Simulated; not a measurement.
# CH5AlOS: one molecule under many settings, part 2 of 2

Gaussian basis; the settings change from run to run. The steps go on from the part before.

## (6) r2SCAN/STO-3G

Options: unrestricted orbitals, coordinates scaled by 1.05, D3(BJ) dispersion.

in.yaml

```yaml
crystal:
  periodic: [false, false, false]
  atoms:
    - {symbol: C, position_ang: [-0.009226, 1.056966, -1.534109]}
    - {symbol: S, position_ang: [0.182196, 1.210064, 0.364639]}
    - {symbol: Al, position_ang: [-0.011846, -0.980162, 0.971231]}
    - {symbol: O, position_ang: [0.089906, -1.466716, 2.675001]}
    - {symbol: H, position_ang: [-0.150374, -0.031231, -1.861382]}
    - {symbol: H, position_ang: [-0.919185, 1.666165, -1.863383]}
    - {symbol: H, position_ang: [0.929851, 1.477171, -2.033040]}
    - {symbol: H, position_ang: [-0.251682, -2.141641, -0.181050]}
    - {symbol: H, position_ang: [0.233286, -0.839336, 3.444246]}
basis:
  gaussian: {orbitals: STO-3G}
magnetization: {spin_polarized: true, initial_magnetization: 0}
hamiltonian: {xc: {name: r2SCAN}, dispersion: d3bj}
```

The run is started by

```bash
$ dft run in.yaml --threads 2 --pin off --events-out ev --progress --plain --max-ram 4352MiB
```

What it wrote:

```text
Warning: the engine holds no damping parameters fitted to this dispersion correction and functional, so the run takes those fitted to r2scan beside the three-body term, which d3bj leaves out (hamiltonian.dispersion, under Limitations)
Functional definition: r2SCAN
  name "r2SCAN"
  cite "Furness, Kaplan, Ning, Perdew & Sun, J. Phys. Chem. Lett. 11, 8208 (2020) doi:10.1021/acs.jpclett.0c02405"
  cite "Furness, Kaplan, Ning, Perdew & Sun, J. Phys. Chem. Lett. 11, 9248 (2020) doi:10.1021/acs.jpclett.0c03077"
  parent r2scan
  parameter k0 = 0.174
  parameter k1 = 0.065
  parameter a1 = 4.9479
  exchange = r2scan_x(k0 = k0, k1 = k1, a1 = a1)
  correlation = r2scan_c
401 factors; integrals over basis functions are off by at most 3.0e-5 eV
mean field evaluation 1: about -20352.0941 eV, gradient 2.1e1 eV
mean field evaluation 2: about -20329.3948 eV, gradient 6.9e1 eV
mean field evaluation 4: about -20355.1624 eV, gradient 3.9e0 eV
mean field evaluation 8: about -20355.2029 eV, gradient 4.1e-2 eV
mean field -20355.20296111 eV, -748.0399115688 hartree, gradient 1.6e-5 eV, S^2 0.000000; 0 other end points of the search recorded, 0 dependent functions left out
reference -20355.20296806 eV, -748.0399118240 hartree; 24, 24 occupied and 9, 9 virtual orbitals, 401 factors
Total energy: -20355.25015947 eV, -748.0416460765 hartree
```

Run time: 2.2 s. Hardware: 2 threads of Arm Neoverse V1, shared host.

⟨S²⟩ 0.000.

## (7) wPBEh/def2-mTZVP

Options: density fitting with def2-universal-jkfit, high accuracy.

in.yaml

```yaml
crystal:
  periodic: [false, false, false]
  atoms:
    - {symbol: C, position_ang: [-0.008787, 1.006634, -1.461057]}
    - {symbol: S, position_ang: [0.173520, 1.152442, 0.347275]}
    - {symbol: Al, position_ang: [-0.011282, -0.933488, 0.924982]}
    - {symbol: O, position_ang: [0.085625, -1.396872, 2.547620]}
    - {symbol: H, position_ang: [-0.143213, -0.029744, -1.772745]}
    - {symbol: H, position_ang: [-0.875415, 1.586824, -1.774651]}
    - {symbol: H, position_ang: [0.885573, 1.406830, -1.936228]}
    - {symbol: H, position_ang: [-0.239697, -2.039658, -0.172429]}
    - {symbol: H, position_ang: [0.222177, -0.799368, 3.280234]}
basis:
  gaussian: {orbitals: def2-mTZVP, fitting: {mean_field: def2-universal-jkfit}}
hamiltonian: {xc: {name: wPBEh}}
accuracy: high
```

The command is unchanged.

What it wrote:

```text
Functional definition: wPBEh
  name "wPBEh"
  cite "Heyd, Scuseria & Ernzerhof, J. Chem. Phys. 118, 8207 (2003) doi:10.1063/1.1564060"
  cite "Krukau, Vydrov, Izmaylov & Scuseria, J. Chem. Phys. 125, 224106 (2006) doi:10.1063/1.2404663"
  cite "Heyd & Scuseria, J. Chem. Phys. 120, 7274 (2004) doi:10.1063/1.1668634"
  cite "Ernzerhof & Perdew, J. Chem. Phys. 109, 3313 (1998) doi:10.1063/1.476928"
  cite "Perdew, Burke & Ernzerhof, Phys. Rev. Lett. 77, 3865 (1996) doi:10.1103/PhysRevLett.77.3865"
  parent pbe
  parameter a = 0.25
  parameter omega = 0.11/bohr
  exchange = wpbe_x - a*pbe_x_sr(omega) + a*exact_x_sr(omega)
  correlation = pbe_c
498 factors; integrals over basis functions are off by at most 8.8e-1 eV
498 factors; integrals over basis functions are off by at most 2.5e-9 eV
mean field evaluation 1: about -20582.8579 eV, gradient 7.2e1 eV
mean field evaluation 2: about -20557.6474 eV, gradient 1.3e2 eV
mean field evaluation 4: about -20592.0967 eV, gradient 8.6e0 eV
mean field evaluation 8: about -20592.2728 eV, gradient 1.7e-1 eV
mean field evaluation 16: about -20592.2729 eV, gradient 1.9e-6 eV
mean field -20592.27286799 eV, -756.7520699546 hartree, gradient 3.8e-8 eV, S^2 0.000000; 0 other end points of the search recorded, 0 dependent functions left out
reference -20592.27287207 eV, -756.7520701047 hartree; 24, 24 occupied and 78, 78 virtual orbitals, 498 factors
Total energy: -20592.27287207 eV, -756.7520701047 hartree
```

It took 3.5 s on 2 threads of Arm Neoverse V1, shared host.

## (8) PBE-QIDH/aug-pcseg-2

Options: multiplicity 3.

Changes to in.yaml since step 7:

```diff
@@ -13,4 +13,4 @@
 basis:
-  gaussian: {orbitals: def2-mTZVP, fitting: {mean_field: def2-universal-jkfit}}
-hamiltonian: {xc: {name: wPBEh}}
-accuracy: high
+  gaussian: {orbitals: aug-pcseg-2}
+magnetization: {spin_polarized: true, initial_magnetization: 2}
+hamiltonian: {xc: {name: PBE-QIDH}}
```

The command is unchanged.

What it wrote:

```text
Functional definition: PBE-QIDH
  name "PBE-QIDH"
  cite "Brémond, Sancho-García, Pérez-Jiménez & Adamo, J. Chem. Phys. 141, 031101 (2014) doi:10.1063/1.4890314"
  cite "Perdew, Burke & Ernzerhof, Phys. Rev. Lett. 77, 3865 (1996) doi:10.1103/PhysRevLett.77.3865"
  parameter a = 3^(-1/3)
  parameter c = 1/3
  exchange = (1 - a)*pbe_x + a*exact_x
  correlation = (1 - c)*pbe_c + c*(mp2_os + mp2_ss)
1890 factors; integrals over basis functions are off by at most 9.9e-4 eV
mean field evaluation 1: about -20567.7619 eV, gradient 4.1e1 eV
mean field evaluation 2: about -20567.9148 eV, gradient 4.1e1 eV
mean field evaluation 4: about -20574.4490 eV, gradient 4.8e0 eV
mean field evaluation 8: about -20574.6321 eV, gradient 6.2e-1 eV
mean field evaluation 16: about -20574.6690 eV, gradient 7.9e-2 eV
mean field evaluation 32: about -20574.6709 eV, gradient 1.6e-3 eV
mean field evaluation 64: about -20574.9732 eV, gradient 1.5e-1 eV
mean field -20574.97479154 eV, -756.1163773704 hartree, gradient 1.4e-6 eV, S^2 2.023009; 6 other end points of the search recorded, 0 dependent functions left out
12 core orbitals not correlated: weight in the atoms' cores, before any rotation towards them, 1.000 or more for the frozen orbitals, at most 0.000 for the correlated occupied ones
reference -20574.97482233 eV, -756.1163785019 hartree; 13, 11 occupied and 282, 284 virtual orbitals, 1890 factors
second order -19.82773314 eV of doubles, -0.00000000 eV of singles
Total energy: -20581.58406671 eV, -756.3592637529 hartree
```

Run time: 2.4 min. Hardware: 2 threads of Arm Neoverse V1, shared host; peak memory 1.5 GiB.

⟨S²⟩ 2.023.

## (9) RPA/aug-cc-pVTZ

Set apart from the defaults: finite nuclei.

Changes to in.yaml since step 8:

```diff
@@ -13,4 +13,4 @@
 basis:
-  gaussian: {orbitals: aug-pcseg-2}
-magnetization: {spin_polarized: true, initial_magnetization: 2}
-hamiltonian: {xc: {name: PBE-QIDH}}
+  gaussian: {orbitals: aug-cc-pVTZ, nuclear_model: gaussian}
+hamiltonian: {xc: {name: HF}}
+correlation: {method: rpa}
```

The command is unchanged.

What it wrote:

```text
Functional definition: HF
  name "HF"
  cite "Fock, Z. Phys. 61, 126 (1930) doi:10.1007/BF01340294"
  parent pbe
  exchange = exact_x
  correlation = 0
1746 factors; integrals over basis functions are off by at most 1.0e-3 eV
mean field evaluation 1: about -20547.4738 eV, gradient 4.5e1 eV
mean field evaluation 2: about -20547.6143 eV, gradient 4.5e1 eV
mean field evaluation 4: about -20551.7022 eV, gradient 3.5e0 eV
mean field evaluation 8: about -20551.7617 eV, gradient 2.7e-1 eV
mean field -20551.76211450 eV, -755.2633272233 hartree, gradient 5.7e-6 eV, S^2 0.000000; 0 other end points of the search recorded, 0 dependent functions left out
12 core orbitals not correlated: weight in the atoms' cores, before any rotation towards them, 1.000 or more for the frozen orbitals, at most 0.000 for the correlated occupied ones
reference -20551.76211450 eV, -755.2633272233 hartree; 12, 12 occupied and 283, 283 virtual orbitals, 1746 factors
Total energy: -20574.42461012 eV, -756.0961585762 hartree
```

It took 14 s on 2 threads of Arm Neoverse V1, shared host; peak memory 1 GiB.

## (10) revPBE/ANO-RCC-VTZP

Set apart from the defaults: finite nuclei, D3(BJ) dispersion.

Changes to in.yaml since step 9:

```diff
@@ -13,4 +13,3 @@
 basis:
-  gaussian: {orbitals: aug-cc-pVTZ, nuclear_model: gaussian}
-hamiltonian: {xc: {name: HF}}
-correlation: {method: rpa}
+  gaussian: {orbitals: ANO-RCC-VTZP, nuclear_model: gaussian}
+hamiltonian: {xc: {name: revPBE}, dispersion: d3bj}
```

The command is unchanged.

What it wrote:

```text
Functional definition: revPBE
  name "revPBE"
  cite "Zhang & Yang, Phys. Rev. Lett. 80, 890 (1998) doi:10.1103/PhysRevLett.80.890"
  cite "Perdew, Burke & Ernzerhof, Phys. Rev. Lett. 77, 3865 (1996) doi:10.1103/PhysRevLett.77.3865"
  parameter kappa = 1.245
  parameter beta = 0.06672455060314922
  exchange = pbe_x(kappa = kappa, mu = beta*pi^2/3)
  correlation = pbe_c(beta = beta)
1417 factors; their error is unknown
mean field evaluation 1: about -20628.2957 eV, gradient 8.4e1 eV
mean field evaluation 2: about -20559.0623 eV, gradient 1.8e2 eV
mean field evaluation 4: about -20641.0998 eV, gradient 1.9e1 eV
mean field evaluation 8: about -20641.9622 eV, gradient 1.5e-1 eV
mean field evaluation 16: about -20641.9089 eV, gradient 2.5e-4 eV
mean field -20641.90894720 eV, -758.5761622213 hartree, gradient 4.9e-5 eV, S^2 0.000000; 0 other end points of the search recorded, 0 dependent functions left out
reference -20641.90903337 eV, -758.5761653877 hartree; 24, 24 occupied and 174, 174 virtual orbitals, 1417 factors
Total energy: -20642.33464371 eV, -758.5918062794 hartree
Relativity: scalar
```

Run time: 6 s. Hardware: 2 threads of Arm Neoverse V1, shared host; peak memory 0.3 GiB.

## (11) The runs in one table

| level | charge | multiplicity | geometry | functions | energy (eV) | time |
| --- | --- | --- | --- | --- | --- | --- |
| B97M-V/cc-pVDZ | 0 | 1 | relaxed | 89 | -20595.405 | 49 s |
| PBE0-DH/def2-TZVPP | 1 | 2 | relaxed, point charge | 216 | -20578.835 | 37 s |
| wB97X/x2c-TZVPPall | 0 | 1 | shaken | 216 | -20644.566 | 13 s |
| wB97M-V/cc-pVDZ | 0 | 1 | scaled | 89 | -20595.675 | 8 s |
| r2SCAN/STO-3G | 0 | 1 | scaled | 33 | -20355.250 | 2.2 s |
| wPBEh/def2-mTZVP | 0 | 1 | relaxed | 102 | -20592.273 | 3.5 s |
| PBE-QIDH/aug-pcseg-2 | 0 | 3 | relaxed | 307 | -20581.584 | 2.4 min |
| RPA/aug-cc-pVTZ | 0 | 1 | relaxed | 307 | -20574.425 | 14 s |
| revPBE/ANO-RCC-VTZP | 0 | 1 | relaxed | 198 | -20642.335 | 6 s |

## (12) What came out

This closing draws on all 2 parts.

| quantity | value |
| --- | --- |
| runs | 9 |
| quickest | r2SCAN/STO-3G, 2.2 s |
| slowest | PBE-QIDH/aug-pcseg-2, 2.4 min |
| spread of total energies, same state and geometry | 67.9 eV |

PBE-QIDH/aug-pcseg-2 took 67 times as long as r2SCAN/STO-3G. The jobs differ in tasks and options as well as level. Some of these runs are scalar-relativistic and others not, which shifts the totals of all-electron atoms past neon by eV; core potentials, where a basis has them, take the core out of the total altogether. At the PBE0-D4/def2-TZVP geometry and in the same state, runs without warnings or point charges leave forces up to 0.78 eV/Å (B97M-V/cc-pVDZ), against 4.7 eV/Å where the atoms were moved.
